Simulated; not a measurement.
**P interstitial in P**

What does a P interstitial cost in P, and how do its neighbours move? It is set in a cell of 16 host atoms.

Program: an electronic-structure code. Level of theory: DFT PBE+D3(BJ), scalar-relativistic, plane waves, PAW. These are calculated values, not measurements.

3 further runs of the same task are left out: 1 that didn't finish, 2 set aside as unsound or not needed.

## Step 1: The structure to begin with

Symmetry: Cmce, No. 64, orthorhombic system. The conventional cell has a = 3.323 Å, b = 10.192 Å, c = 4.167 Å, α = 90.00°, β = 90.00°, γ = 90.00°. P (site symmetry m) has 3 P at 2.23 to 2.25 Å as nearest neighbours.

Coordinates:

```xyz
4
Lattice="1.6613 -5.0958 0.0000 1.6613 5.0958 0.0000 0.0000 0.0000 4.1669" Properties=species:S:1:pos:R:3 pbc="T T T"
P     1.6613    4.0116    3.8673
P     1.6613   -1.0842    2.3830
P     1.6613   -4.0116    0.2996
P     1.6613    1.0842    1.7838
```

It is the result of an earlier relaxation at this level (volume 17.64 Å³/atom; gap on the mesh: none (metal)).

## Step 2: Host supercell without the defect

input.yaml

```yaml
crystal:
  lattice:
    - [-1.6612621293, -5.0957603402, 4.1668625431]
    - [-1.6612621293, -5.0957603402, -4.1668625431]
    - [4.9837863878, -5.0957603402, 0.0]
  atoms:
    - { symbol: P, position: [0.5438338491, 0.61573666, 0.0531901697] }
    - { symbol: P, position: [0.0438338491, 0.11573666, 0.0531901697] }
    - { symbol: P, position: [0.7938338491, 0.86573666, 0.5531901697] }
    - { symbol: P, position: [0.2938338491, 0.36573666, 0.5531901697] }
    - { symbol: P, position: [0.74073666, 0.1688338491, 0.3031901697] }
    - { symbol: P, position: [0.24073666, 0.6688338491, 0.3031901697] }
    - { symbol: P, position: [0.99073666, 0.4188338491, 0.8031901697] }
    - { symbol: P, position: [0.49073666, 0.9188338491, 0.8031901697] }
    - { symbol: P, position: [0.7061661509, 0.63426334, 0.4468098303] }
    - { symbol: P, position: [0.2061661509, 0.13426334, 0.4468098303] }
    - { symbol: P, position: [0.9561661509, 0.88426334, 0.9468098303] }
    - { symbol: P, position: [0.4561661509, 0.38426334, 0.9468098303] }
    - { symbol: P, position: [0.50926334, 0.0811661509, 0.1968098303] }
    - { symbol: P, position: [0.00926334, 0.5811661509, 0.1968098303] }
    - { symbol: P, position: [0.75926334, 0.3311661509, 0.6968098303] }
    - { symbol: P, position: [0.25926334, 0.8311661509, 0.6968098303] }
basis:
  ecutwfc: 420
  xc_grid: 2
kpoints:
  mp_grid: { grid: [1, 1, 1], shift: [0.0, 0.0, 0.0] }
hamiltonian:
  xc: pbe
  dispersion: d3bj
scf:
  occupations: { method: gaussian, width: 0.1 }
output:
  forces: true
  stress: true
  eigenvalues: true
```

Run with:

```bash
> dft run input.yaml --threads 4 --pin off --max-ram 8192MiB --backend cpu --events-out ev --progress --plain --runs-dir out
```

What it wrote, shortened:

```text
Warning: RAYON_NUM_THREADS=4 ignored (pool sized by the plan → 4); use --threads N
[...]
Pseudopotentials: kind: paw
Pseudopotential: P, paw, valence charge 5, recommended cutoff 420 eV (normal), P.paw
Functional definition: PBE
[...]
Crystal: 16 atoms, lattice volume = 282.193 Å³
Basis set: ecut = 420 eV, 5507 PW (Γ), exchange–correlation on 96×96×96 points (8 copies of the dense FFT grid, shifted against one another)
Bands: 56, of which v1, the nominal top of the filled ones, is band 40 counted from 1 (39 counted from 0)
Symmetry: 16 space group operations
Space group: Cmce (ITA 64), of the structure as read, at distance tolerance 6.6e-5 Å
k-points: 1
[...]
SCF iter   1: F=—  HF=-12093.659309 eV  |F-HF|=—  |Δ(HF+E_count)|=         —  Δρ=6.88e-3  dr2=1.74e-1  ethr=1.77e-3  ⟨swp⟩=12.0  Hψ=328  notcnv=0
[...]
SCF iter   7: F=-12093.615575 eV  HF=-12093.615575 eV  |F-HF|=6.35e-8  |Δ(HF+E_count)|=   7.50e-7  Δρ=3.17e-6  dr2=8.54e-8  ethr=1.25e-10  ⟨swp⟩=12.0  Hψ=297  notcnv=0
[...]
SCF converged after 7 iterations
Free energy (F): -12093.615575 eV
[...]
E sigma→0 (E₀):  -12093.615575 eV
Fermi energy:    8.282980 eV
[...]
--- Forces (eV/Å), atoms counted from 1 ---
  atom   1  P     -0.03175921     0.51112813     0.39104493
  atom   2  P     -0.03175921     0.51112813     0.39104493
  atom   3  P     -0.03175921     0.51112813     0.39104493
  atom   4  P     -0.03175921     0.51112813     0.39104493
  atom   5  P     -0.03175921     0.51112813    -0.39104493
  atom   6  P     -0.03175921     0.51112813    -0.39104493
  atom   7  P     -0.03175921     0.51112813    -0.39104493
  atom   8  P     -0.03175921     0.51112813    -0.39104493
[...]
--- Stress (GPa, compression-positive) ---
        7.534708      -3.159393      -0.000000
       -3.159393       6.607911       0.000000
       -0.000000       0.000000      -2.592708
  P = ⅓ Tr σ = 3.8500 GPa (38.500 kbar)
--- Band table (eV) ---
[...]
```

Wall time 0.59 s (4 threads of Intel Xeon 6975P-C (Granite Rapids), shared host); peak memory 0.41 GiB.

The supercell's rows, in vectors of the relaxed cell: 0 -1 1; 0 -1 -1; 2 1 0.

## Step 3: The defect cell

The extra atom is put at (0.250, 0.750, 0.000) of the supercell, the middle of a void of radius 2.01 Å. The other atoms start on their ideal sites. Its neighbours are 4 P at 2.01 Å, 2 P at 2.09 Å.

## Step 4: Relaxation at the host's cell

Edit input.yaml of step 2 so:

```diff
@@ -22,2 +22,3 @@
     - { symbol: P, position: [0.25926334, 0.8311661509, 0.6968098303] }
+    - { symbol: P, position: [0.25, 0.75, 0.0] }
 basis:
@@ -34,3 +35,7 @@
   forces: true
-  stress: true
+  stress: false
   eigenvalues: true
+relax:
+  adjacent_minimum: "off"
+  f_tol: 0.025
+  max_steps: 45
```

Run with:

```bash
> dft run input.yaml --threads 4 --pin off --max-ram 8192MiB --backend cpu --events-out ev --progress --plain --runs-dir out
```

What it wrote, shortened:

```text
Warning: RAYON_NUM_THREADS=4 ignored (pool sized by the plan → 4); use --threads N
[...]
[... 3 set-up lines as earlier in the session ...]
[...]
Crystal: 17 atoms, lattice volume = 282.193 Å³
Basis set: ecut = 420 eV, 5507 PW (Γ), exchange–correlation on 96×96×96 points (8 copies of the dense FFT grid, shifted against one another)
Bands: 60, of which v1, the nominal top of the filled ones, is band 43 counted from 1 (42 counted from 0)
Symmetry: 2 space group operations
Space group: P-1 (ITA 2), of the structure as read, at distance tolerance 6.6e-5 Å
k-points: 1
[...]
SCF iter   1: F=—  HF=-12841.827253 eV  |F-HF|=—  |Δ(HF+E_count)|=         —  Δρ=1.17e-2  dr2=4.62e-1  ethr=1.77e-3  ⟨swp⟩=13.0  Hψ=428  notcnv=0
[...]
relax step   1: F+E_penalty+E_count = -12841.69097014 eV  Δ(F+E_penalty+E_count) = +0.000e0 eV  max|allowed force component| = 4.155e0 eV/Å  Δτ_max = 0.0000 Å  (6 SCF iters, dr2 threshold 1.56e-5 eV, accepted)
[...]
relax step   7: F+E_penalty+E_count = -12849.95940875 eV  Δ(F+E_penalty+E_count) = -1.392e-1 eV  max|allowed force component| = 4.708e-1 eV/Å  Δτ_max = 0.1102 Å  (6 SCF iters, dr2 threshold 1.00e-4 eV, accepted)
[...]
relax step   8: F+E_penalty+E_count = -12850.16803889 eV  Δ(F+E_penalty+E_count) = -2.086e-1 eV  max|allowed force component| = 5.347e-1 eV/Å  Δτ_max = 0.1850 Å  (6 SCF iters, dr2 threshold 8.47e-5 eV, accepted)
[...]
SCF iter   3: F=—  HF=-12850.441760 eV  |F-HF|=—  |Δ(HF+E_count)|=   7.57e-3  Δρ=5.80e-4  dr2=9.18e-4  ethr=4.90e-5  ⟨swp⟩=2.0  Hψ=68  notcnv=0  defer=10
```

## Step 5: The log goes on: P interstitial, charge +0, atoms relaxed at the host's cell

The log, continued:

```text
SCF iter   4: F=—  HF=-12850.441804 eV  |F-HF|=—  |Δ(HF+E_count)|=   4.33e-5  Δρ=1.44e-4  dr2=9.59e-5  ethr=1.08e-6  ⟨swp⟩=2.0  Hψ=78  notcnv=0  defer=10
iter 5 did not close the SCF: its close was put off for the readings that it lacked (scf_convergence_deferred on its scf_iter line)
SCF iter   5: F=-12850.441837 eV  HF=-12850.441835 eV  |F-HF|=2.30e-6  |Δ(HF+E_count)|=   3.09e-5  Δρ=4.33e-5  dr2=5.76e-6  ethr=1.13e-7  ⟨swp⟩=2.0  Hψ=82  notcnv=0  defer=10
SCF iter   6: F=-12850.441838 eV  HF=-12850.441838 eV  |F-HF|=1.47e-7  |Δ(HF+E_count)|=   3.68e-6  Δρ=7.95e-6  dr2=2.89e-7  ethr=6.77e-9  ⟨swp⟩=11.0  Hψ=328  notcnv=0
SCF 9 converged in 6 iterations: F = -12850.441838 eV  dr2 = 2.89e-7
relax step   9: F+E_penalty+E_count = -12850.44183838 eV  Δ(F+E_penalty+E_count) = -2.738e-1 eV  max|allowed force component| = 7.041e-1 eV/Å  Δτ_max = 0.1094 Å  (6 SCF iters, dr2 threshold 1.00e-4 eV, accepted)
iter 1 solved again at ethr=2.90e-4 eV; its pass at ethr=3.10e-3 eV (dr2=2.46e-1 eV) is discarded
SCF iter   1: F=—  HF=-12850.883116 eV  |F-HF|=—  |Δ(HF+E_count)|=         —  Δρ=8.64e-3  dr2=2.47e-1  ethr=2.90e-4  ⟨swp⟩=1.0  Hψ=261  notcnv=0  defer=11
preconditioner: auto → Resta (q_TF=auto, 2.234 Å⁻¹)  ε∞=5.9  [insulator: Δε(μ)=0.789 eV  Ē_g=9.196 eV  σ=0.100 eV  W_gap=0.50  n_scr=54 (ndim 8)  ℏωp=20.4 eV  f_vac=0.000  D(μ)=11.28/eV (n_scr^D=90)  ε∞_Penn≈5.9]
SCF iter   2: F=—  HF=-12850.844215 eV  |F-HF|=—  |Δ(HF+E_count)|=   3.89e-2  Δρ=4.58e-3  dr2=4.31e-2  ethr=2.90e-4  ⟨swp⟩=2.0  Hψ=64  notcnv=0  defer=11
SCF iter   3: F=—  HF=-12850.838283 eV  |F-HF|=—  |Δ(HF+E_count)|=   5.93e-3  Δρ=1.09e-3  dr2=3.04e-3  ethr=5.07e-5  ⟨swp⟩=2.0  Hψ=78  notcnv=0  defer=11
SCF iter   4: F=—  HF=-12850.838263 eV  |F-HF|=—  |Δ(HF+E_count)|=   1.99e-5  Δρ=1.88e-4  dr2=1.13e-4  ethr=3.58e-6  ⟨swp⟩=2.0  Hψ=79  notcnv=0  defer=11
SCF iter   5: F=-12850.838298 eV  HF=-12850.838299 eV  |F-HF|=4.69e-7  |Δ(HF+E_count)|=   3.62e-5  Δρ=5.36e-5  dr2=1.17e-5  ethr=1.18e-7  ⟨swp⟩=12.0  Hψ=383  notcnv=0
SCF 10 converged in 5 iterations: F = -12850.838298 eV  dr2 = 1.17e-5
relax step  10: F+E_penalty+E_count = -12850.83829834 eV  Δ(F+E_penalty+E_count) = -3.965e-1 eV  max|allowed force component| = 6.036e-1 eV/Å  Δτ_max = 0.1962 Å  (5 SCF iters, dr2 threshold 1.00e-4 eV, accepted)
SCF iter   1: F=—  HF=-12851.074597 eV  |F-HF|=—  |Δ(HF+E_count)|=         —  Δρ=8.73e-3  dr2=1.96e-1  ethr=2.70e-3  ⟨swp⟩=6.0  Hψ=186  notcnv=0  defer=11
preconditioner: auto → Resta (q_TF=auto, 2.234 Å⁻¹)  ε∞=5.9  [insulator: Δε(μ)=1.100 eV  Ē_g=9.203 eV  σ=0.100 eV  W_gap=0.50  n_scr=54 (ndim 8)  ℏωp=20.4 eV  f_vac=0.000  D(μ)=11.28/eV (n_scr^D=90)  ε∞_Penn≈5.9]
SCF iter   2: F=—  HF=-12851.034050 eV  |F-HF|=—  |Δ(HF+E_count)|=   4.05e-2  Δρ=4.62e-3  dr2=3.86e-2  ethr=2.30e-4  ⟨swp⟩=2.0  Hψ=78  notcnv=0  defer=11
SCF iter   3: F=—  HF=-12851.028202 eV  |F-HF|=—  |Δ(HF+E_count)|=   5.85e-3  Δρ=8.85e-4  dr2=1.81e-3  ethr=4.54e-5  ⟨swp⟩=2.0  Hψ=69  notcnv=0  defer=11
SCF iter   4: F=—  HF=-12851.028150 eV  |F-HF|=—  |Δ(HF+E_count)|=   5.22e-5  Δρ=1.57e-4  dr2=7.62e-5  ethr=1.18e-7  ⟨swp⟩=13.0  Hψ=410  notcnv=0
SCF iter   5: F=-12851.028177 eV  HF=-12851.028175 eV  |F-HF|=1.86e-6  |Δ(HF+E_count)|=   2.48e-5  Δρ=4.24e-5  dr2=7.18e-6  ethr=8.96e-8  ⟨swp⟩=7.0  Hψ=238  notcnv=0
SCF 11 converged in 5 iterations: F = -12851.028177 eV  dr2 = 7.18e-6
relax step  11: F+E_penalty+E_count = -12851.02817672 eV  Δ(F+E_penalty+E_count) = -1.899e-1 eV  max|allowed force component| = 5.122e-1 eV/Å  Δτ_max = 0.1824 Å  (5 SCF iters, dr2 threshold 1.00e-4 eV, accepted)
SCF iter   1: F=—  HF=-12851.101468 eV  |F-HF|=—  |Δ(HF+E_count)|=         —  Δρ=2.44e-3  dr2=1.43e-2  ethr=2.23e-4  ⟨swp⟩=4.0  Hψ=158  notcnv=0  defer=11
preconditioner: auto → Resta (q_TF=auto, 2.234 Å⁻¹)  ε∞=5.9  [insulator: Δε(μ)=1.000 eV  Ē_g=9.174 eV  σ=0.100 eV  W_gap=0.50  n_scr=54 (ndim 8)  ℏωp=20.4 eV  f_vac=0.000  D(μ)=11.28/eV (n_scr^D=90)  ε∞_Penn≈5.9]
SCF iter   2: F=—  HF=-12851.099370 eV  |F-HF|=—  |Δ(HF+E_count)|=   2.10e-3  Δρ=1.30e-3  dr2=3.13e-3  ethr=1.69e-5  ⟨swp⟩=1.0  Hψ=69  notcnv=0  defer=11
SCF iter   3: F=—  HF=-12851.099070 eV  |F-HF|=—  |Δ(HF+E_count)|=   3.00e-4  Δρ=2.30e-4  dr2=1.25e-4  ethr=3.68e-6  ⟨swp⟩=3.0  Hψ=92  notcnv=0  defer=11
SCF iter   4: F=-12851.099074 eV  HF=-12851.099075 eV  |F-HF|=8.91e-7  |Δ(HF+E_count)|=   5.17e-6  Δρ=4.68e-5  dr2=9.19e-6  ethr=1.18e-7  ⟨swp⟩=13.0  Hψ=375  notcnv=0
SCF 12 converged in 4 iterations: F = -12851.099074 eV  dr2 = 9.19e-6
relax step  12: F+E_penalty+E_count = -12851.09907394 eV  Δ(F+E_penalty+E_count) = -7.090e-2 eV  max|allowed force component| = 5.936e-2 eV/Å  Δτ_max = 0.0446 Å  (4 SCF iters, dr2 threshold 1.00e-4 eV, accepted)
iter 1 solved again at ethr=1.08e-8 eV; its pass at ethr=3.10e-3 eV (dr2=9.20e-6 eV) is discarded
SCF iter   1: F=—  HF=-12851.099079 eV  |F-HF|=—  |Δ(HF+E_count)|=         —  Δρ=4.68e-5  dr2=9.20e-6  ethr=1.08e-8  ⟨swp⟩=1.0  Hψ=146  notcnv=0
preconditioner: auto → Resta (q_TF=auto, 2.234 Å⁻¹)  ε∞=5.9  [insulator: Δε(μ)=1.002 eV  Ē_g=9.169 eV  σ=0.100 eV  W_gap=0.50  n_scr=54 (ndim 8)  ℏωp=20.4 eV  f_vac=0.000  D(μ)=11.28/eV (n_scr^D=90)  ε∞_Penn≈5.9]
SCF iter   2: F=—  HF=-12851.099076 eV  |F-HF|=—  |Δ(HF+E_count)|=   3.57e-6  Δρ=2.94e-5  dr2=2.79e-6  ethr=1.08e-8  ⟨swp⟩=2.0  Hψ=75  notcnv=0
SCF iter   3: F=—  HF=-12851.099077 eV  |F-HF|=—  |Δ(HF+E_count)|=   1.32e-6  Δρ=8.09e-6  dr2=3.87e-7  ethr=3.29e-9  ⟨swp⟩=3.0  Hψ=90  notcnv=0
SCF iter   4: F=-12851.099077 eV  HF=-12851.099077 eV  |F-HF|=3.38e-9  |Δ(HF+E_count)|=   1.18e-7  Δρ=1.68e-6  dr2=9.66e-9  ethr=1.18e-10  ⟨swp⟩=6.0  Hψ=233  notcnv=0
SCF 13 converged in 4 iterations: F = -12851.099077 eV  dr2 = 9.66e-9
relax step  13: F+E_penalty+E_count = -12851.09907718 eV  Δ(F+E_penalty+E_count) = -3.242e-6 eV  max|allowed force component| = 5.916e-2 eV/Å  Δτ_max = 0.0000 Å  (4 SCF iters, accepted)
SCF iter   1: F=—  HF=-12851.104826 eV  |F-HF|=—  |Δ(HF+E_count)|=         —  Δρ=1.07e-3  dr2=2.45e-3  ethr=2.81e-5  ⟨swp⟩=4.0  Hψ=152  notcnv=0  defer=11
preconditioner: auto → Resta (q_TF=auto, 2.234 Å⁻¹)  ε∞=5.9  [insulator: Δε(μ)=1.021 eV  Ē_g=9.167 eV  σ=0.100 eV  W_gap=0.50  n_scr=54 (ndim 8)  ℏωp=20.4 eV  f_vac=0.000  D(μ)=11.28/eV (n_scr^D=90)  ε∞_Penn≈5.9]
SCF iter   2: F=—  HF=-12851.104434 eV  |F-HF|=—  |Δ(HF+E_count)|=   3.93e-4  Δρ=5.83e-4  dr2=6.34e-4  ethr=2.89e-6  ⟨swp⟩=1.0  Hψ=69  notcnv=0  defer=11
SCF iter   3: F=—  HF=-12851.104311 eV  |F-HF|=—  |Δ(HF+E_count)|=   1.22e-4  Δρ=6.89e-5  dr2=2.25e-5  ethr=7.46e-7  ⟨swp⟩=3.0  Hψ=92  notcnv=0  defer=11
SCF iter   4: F=—  HF=-12851.104311 eV  |F-HF|=—  |Δ(HF+E_count)|=   5.15e-7  Δρ=2.14e-5  dr2=1.41e-6  ethr=2.65e-8  ⟨swp⟩=2.0  Hψ=72  notcnv=0  defer=11
SCF iter   5: F=—  HF=-12851.104311 eV  |F-HF|=—  |Δ(HF+E_count)|=   4.99e-7  Δρ=6.49e-6  dr2=2.61e-7  ethr=1.66e-9  ⟨swp⟩=2.0  Hψ=77  notcnv=0  defer=11
SCF iter   6: F=-12851.104311 eV  HF=-12851.104311 eV  |F-HF|=5.76e-9  |Δ(HF+E_count)|=   4.09e-8  Δρ=1.92e-6  dr2=1.43e-8  ethr=1.18e-10  ⟨swp⟩=14.0  Hψ=332  notcnv=0
SCF 14 converged in 6 iterations: F = -12851.104311 eV  dr2 = 1.43e-8
relax step  14: F+E_penalty+E_count = -12851.10431112 eV  Δ(F+E_penalty+E_count) = -5.234e-3 eV  max|allowed force component| = 3.669e-2 eV/Å  Δτ_max = 0.0182 Å  (6 SCF iters, accepted)
SCF iter   1: F=—  HF=-12851.106122 eV  |F-HF|=—  |Δ(HF+E_count)|=         —  Δρ=9.22e-4  dr2=1.85e-3  ethr=2.29e-5  ⟨swp⟩=4.0  Hψ=152  notcnv=0  defer=11
preconditioner: auto → Resta (q_TF=auto, 2.234 Å⁻¹)  ε∞=5.9  [insulator: Δε(μ)=1.031 eV  Ē_g=9.162 eV  σ=0.100 eV  W_gap=0.50  n_scr=54 (ndim 8)  ℏωp=20.4 eV  f_vac=0.000  D(μ)=11.28/eV (n_scr^D=90)  ε∞_Penn≈5.9]
SCF iter   2: F=—  HF=-12851.105839 eV  |F-HF|=—  |Δ(HF+E_count)|=   2.83e-4  Δρ=5.01e-4  dr2=4.80e-4  ethr=2.17e-6  ⟨swp⟩=1.0  Hψ=69  notcnv=0  defer=11
SCF iter   3: F=—  HF=-12851.105750 eV  |F-HF|=—  |Δ(HF+E_count)|=   8.85e-5  Δρ=5.78e-5  dr2=1.48e-5  ethr=5.64e-7  ⟨swp⟩=3.0  Hψ=92  notcnv=0  defer=11
SCF iter   4: F=—  HF=-12851.105759 eV  |F-HF|=—  |Δ(HF+E_count)|=   9.00e-6  Δρ=1.85e-5  dr2=1.13e-6  ethr=1.74e-8  ⟨swp⟩=2.0  Hψ=66  notcnv=0  defer=11
SCF iter   5: F=—  HF=-12851.105759 eV  |F-HF|=—  |Δ(HF+E_count)|=   3.76e-7  Δρ=6.01e-6  dr2=2.67e-7  ethr=1.18e-10  ⟨swp⟩=13.0  Hψ=344  notcnv=0
SCF iter   6: F=-12851.105759 eV  HF=-12851.105759 eV  |F-HF|=5.90e-9  |Δ(HF+E_count)|=   2.95e-8  Δρ=1.69e-6  dr2=1.24e-8  ethr=1.18e-10  ⟨swp⟩=4.0  Hψ=187  notcnv=0
SCF 15 converged in 6 iterations: F = -12851.105759 eV  dr2 = 1.24e-8
relax step  15: F+E_penalty+E_count = -12851.10575940 eV  Δ(F+E_penalty+E_count) = -1.448e-3 eV  max|allowed force component| = 1.901e-2 eV/Å  Δτ_max = 0.0170 Å  (6 SCF iters, accepted)
SCF converged after 6 iterations
Free energy (F): -12851.105759 eV
Harris-Foulkes:  -12851.105759 eV  (|F-HF|=5.90e-9)
Internal energy: -12851.049340 eV  (E = F + TS)
E sigma→0 (E₀):  -12851.077550 eV
Entropy (-TS):   -0.056419 eV (-3.319 meV/atom)
Fermi energy:    9.272525 eV
--- Per-component energies (eV) ---
  E_band       = 208.004952
  E_kinetic    = 1214.339193
  E_local      = -1025.490544  (includes V_loc(G=0)·N_el)
  E_nonlocal   = 575.076599
  E_hartree    = 308.209570
  E_xc         = -1053.332080
  E_vxc        = -1044.548037  (∫ρ·V_xc dr)
  E_paw        = -9678.344625  (= ΣΔE_a)
  E_vpaw       = -127.790660  (= ΣTr[D̂ρ^β])
  E_aug_tail   = 0.000057  (compensation charges beyond the density's cutoff)
  E_ewald      = -3184.340255
  E_disp       = -7.167254  (pairwise vdW)
  E_smearing   = -0.056419  (= −TS)
  E_closure    = 0.000000  (closes the sum)
  Σ components = -12851.105759   (vs F -12851.105759, Δ=0.00e0)
--- Forces (eV/Å), atoms counted from 1 ---
  atom   1  P      0.00756096    -0.01496770     0.01452195
  atom   2  P      0.00353207    -0.00986301     0.00774603
  atom   3  P      0.00231394     0.00241109    -0.00697471
  atom   4  P      0.00534234     0.00935262     0.01326548
  atom   5  P      0.00678752    -0.00865913     0.00102901
  atom   6  P     -0.01218811     0.00358826     0.01688854
  atom   7  P      0.00561575     0.01644697    -0.00123771
  atom   8  P      0.01356466     0.01706770     0.01901194
  atom   9  P     -0.00231394    -0.00241109     0.00697471
  atom  10  P     -0.00534234    -0.00935262    -0.01326548
  atom  11  P     -0.00756096     0.01496770    -0.01452195
  atom  12  P     -0.00353207     0.00986301    -0.00774603
  atom  13  P     -0.00561575    -0.01644697     0.00123771
  atom  14  P     -0.01356466    -0.01706770    -0.01901194
  atom  15  P     -0.00678752     0.00865913    -0.00102901
  atom  16  P      0.01218811    -0.00358826    -0.01688854
  atom  17  P      0.00000000     0.00000000     0.00000000
  max |Σ_I F_I| component: 3.47e-18 eV/Å
--- Band table (eV) ---
  k-point 0: bands = ["-7.4125", "-4.8486", "-4.6545", "-4.4012", "-4.3824", "-3.9321", "-3.2616", "-3.0159", "-2.7328", "-2.0784", "-1.1283", "-0.6891", "-0.4230", "-0.0419", "0.0931", "1.4889", "2.0878", "2.5624", "2.9033", "3.4279", "3.4751", "3.9597", "4.3406", "4.5003", "4.7351", "4.7609", "4.9243", "5.0060", "5.4689", "5.5784", "5.8009", "5.9984", "6.1935", "6.3958", "6.6087", "6.8421", "7.0401", "7.0870", "7.4098", "7.6277", "7.8103", "8.2416", "9.2725", "9.7200", "10.2880", "10.3920", "10.6045", "10.7808", "10.8632", "11.2669", "11.3271", "11.7278", "11.7965", "11.9512", "12.6535", "12.7637", "12.9309", "12.9898", "12.9927", "13.1652"]
--- Relaxed structure (15 steps of the walk, 15 accepted, 0 SCFs on fresh bases) ---
  F+E_penalty+E_count = -12851.10575940 eV   max|allowed force component| = 1.901e-2 eV/Å
  atoms:
    - { symbol: P, position: [0.6875016360546176, 0.5157148185389175, 0.06909444119044203] }
    - { symbol: P, position: [0.016158277940862435, 0.08890768017901299, 0.06133437476895011] }
    - { symbol: P, position: [0.8792868329478942, 0.7764105162537545, 0.5554581213123034] }
    - { symbol: P, position: [0.31712039406036086, 0.3227139129221992, 0.5753696825523735] }
    - { symbol: P, position: [0.7423141208638648, 0.18231119556553582, 0.3094107003831444] }
    - { symbol: P, position: [0.36145497389412967, 0.6181214069419809, 0.3076908118900964] }
    - { symbol: P, position: [0.9735562106315663, 0.4414561462418654, 0.7800703735342184] }
    - { symbol: P, position: [0.6100484591171582, 0.8228604468698408, 0.8366240765054173] }
    - { symbol: P, position: [0.6207131670521057, 0.7235894837462454, 0.4445418786876966] }
    - { symbol: P, position: [0.1828796059396392, 0.17728608707780086, 0.42463031744762647] }
    - { symbol: P, position: [0.812498363945382, 0.984285181461082, 0.9309055588095578] }
    - { symbol: P, position: [0.48384172205913734, 0.4110923198209867, 0.9386656252310497] }
    - { symbol: P, position: [0.526443789368434, 0.05854385375813462, 0.2199296264657818] }
    - { symbol: P, position: [-0.11004845911715816, 0.6771395531301594, 0.163375923494583] }
    - { symbol: P, position: [0.7576858791361347, 0.3176888044344637, 0.6905892996168554] }
    - { symbol: P, position: [0.13854502610587044, 0.8818785930580193, 0.6923091881099038] }
    - { symbol: P, position: [0.2499999999999999, 0.7500000000000001, 0.0] }
```

Wall time 6.3 s (4 threads of Intel Xeon 6975P-C (Granite Rapids), shared host); peak memory 0.43 GiB.

The steps of the relaxation:

| step | energy from step 1 (eV/cell) | largest force component (eV/Å) |
| --- | --- | --- |
| 1 | 0.0000 | 4.1554 |
| 2 | -3.0158 | 2.4532 |
| 3 | -4.8514 | 1.7165 |
| 4 | -6.4315 | 1.2988 |
| 5 | -7.5492 | 0.8482 |
| 6 | -8.1293 | 0.5242 |
| 7 | -8.2684 | 0.4708 |
| 8 | -8.4771 | 0.5347 |
| 9 | -8.7509 | 0.7041 |
| 10 | -9.1473 | 0.6036 |
| 11 | -9.3372 | 0.5122 |
| 12 | -9.4081 | 0.0594 |
| 13 | -9.4081 | 0.0592 |
| 14 | -9.4133 | 0.0367 |
| 15 | -9.4148 | 0.0190 |

Step 1 is the start. Step 13 solves the same geometry again.

The largest move, 1.06 Å, is shared by several atoms, P1 among them.

## Step 6: Putting the energies together

| charge | E(defect cell) - E(host) (eV) | formation energy (eV) | moment over the host's (μB) | largest move (Å) | neighbours |
| --- | --- | --- | --- | --- | --- |
| 0 | -757.462 | -1.42 | 0.00 | 1.06 | 2 P at 2.37 Å, 2 P at 2.38 Å, 2 P at 2.54 Å |

Atoms are taken from and returned to the elements' standard states: P -756.040 eV an atom at this level.

## Step 7: Outcome

| quantity | value |
| --- | --- |
| formation energy, neutral (Γ alone, not converged) | -1.42 eV |
| nearest atoms after relaxation, one image of each, neutral | 2 P at 2.37 Å, 2 P at 2.38 Å, 2 P at 2.54 Å |

The zone centre alone is far too coarse a mesh for this cell, so these numbers show that error and are not the defect's properties. Spin polarisation was off in the neutral run, so a moment could not show there. With 16 host sites the defect feels its images, so energies are good to tenths of an eV at best. A distortion of lower symmetry was not tried.
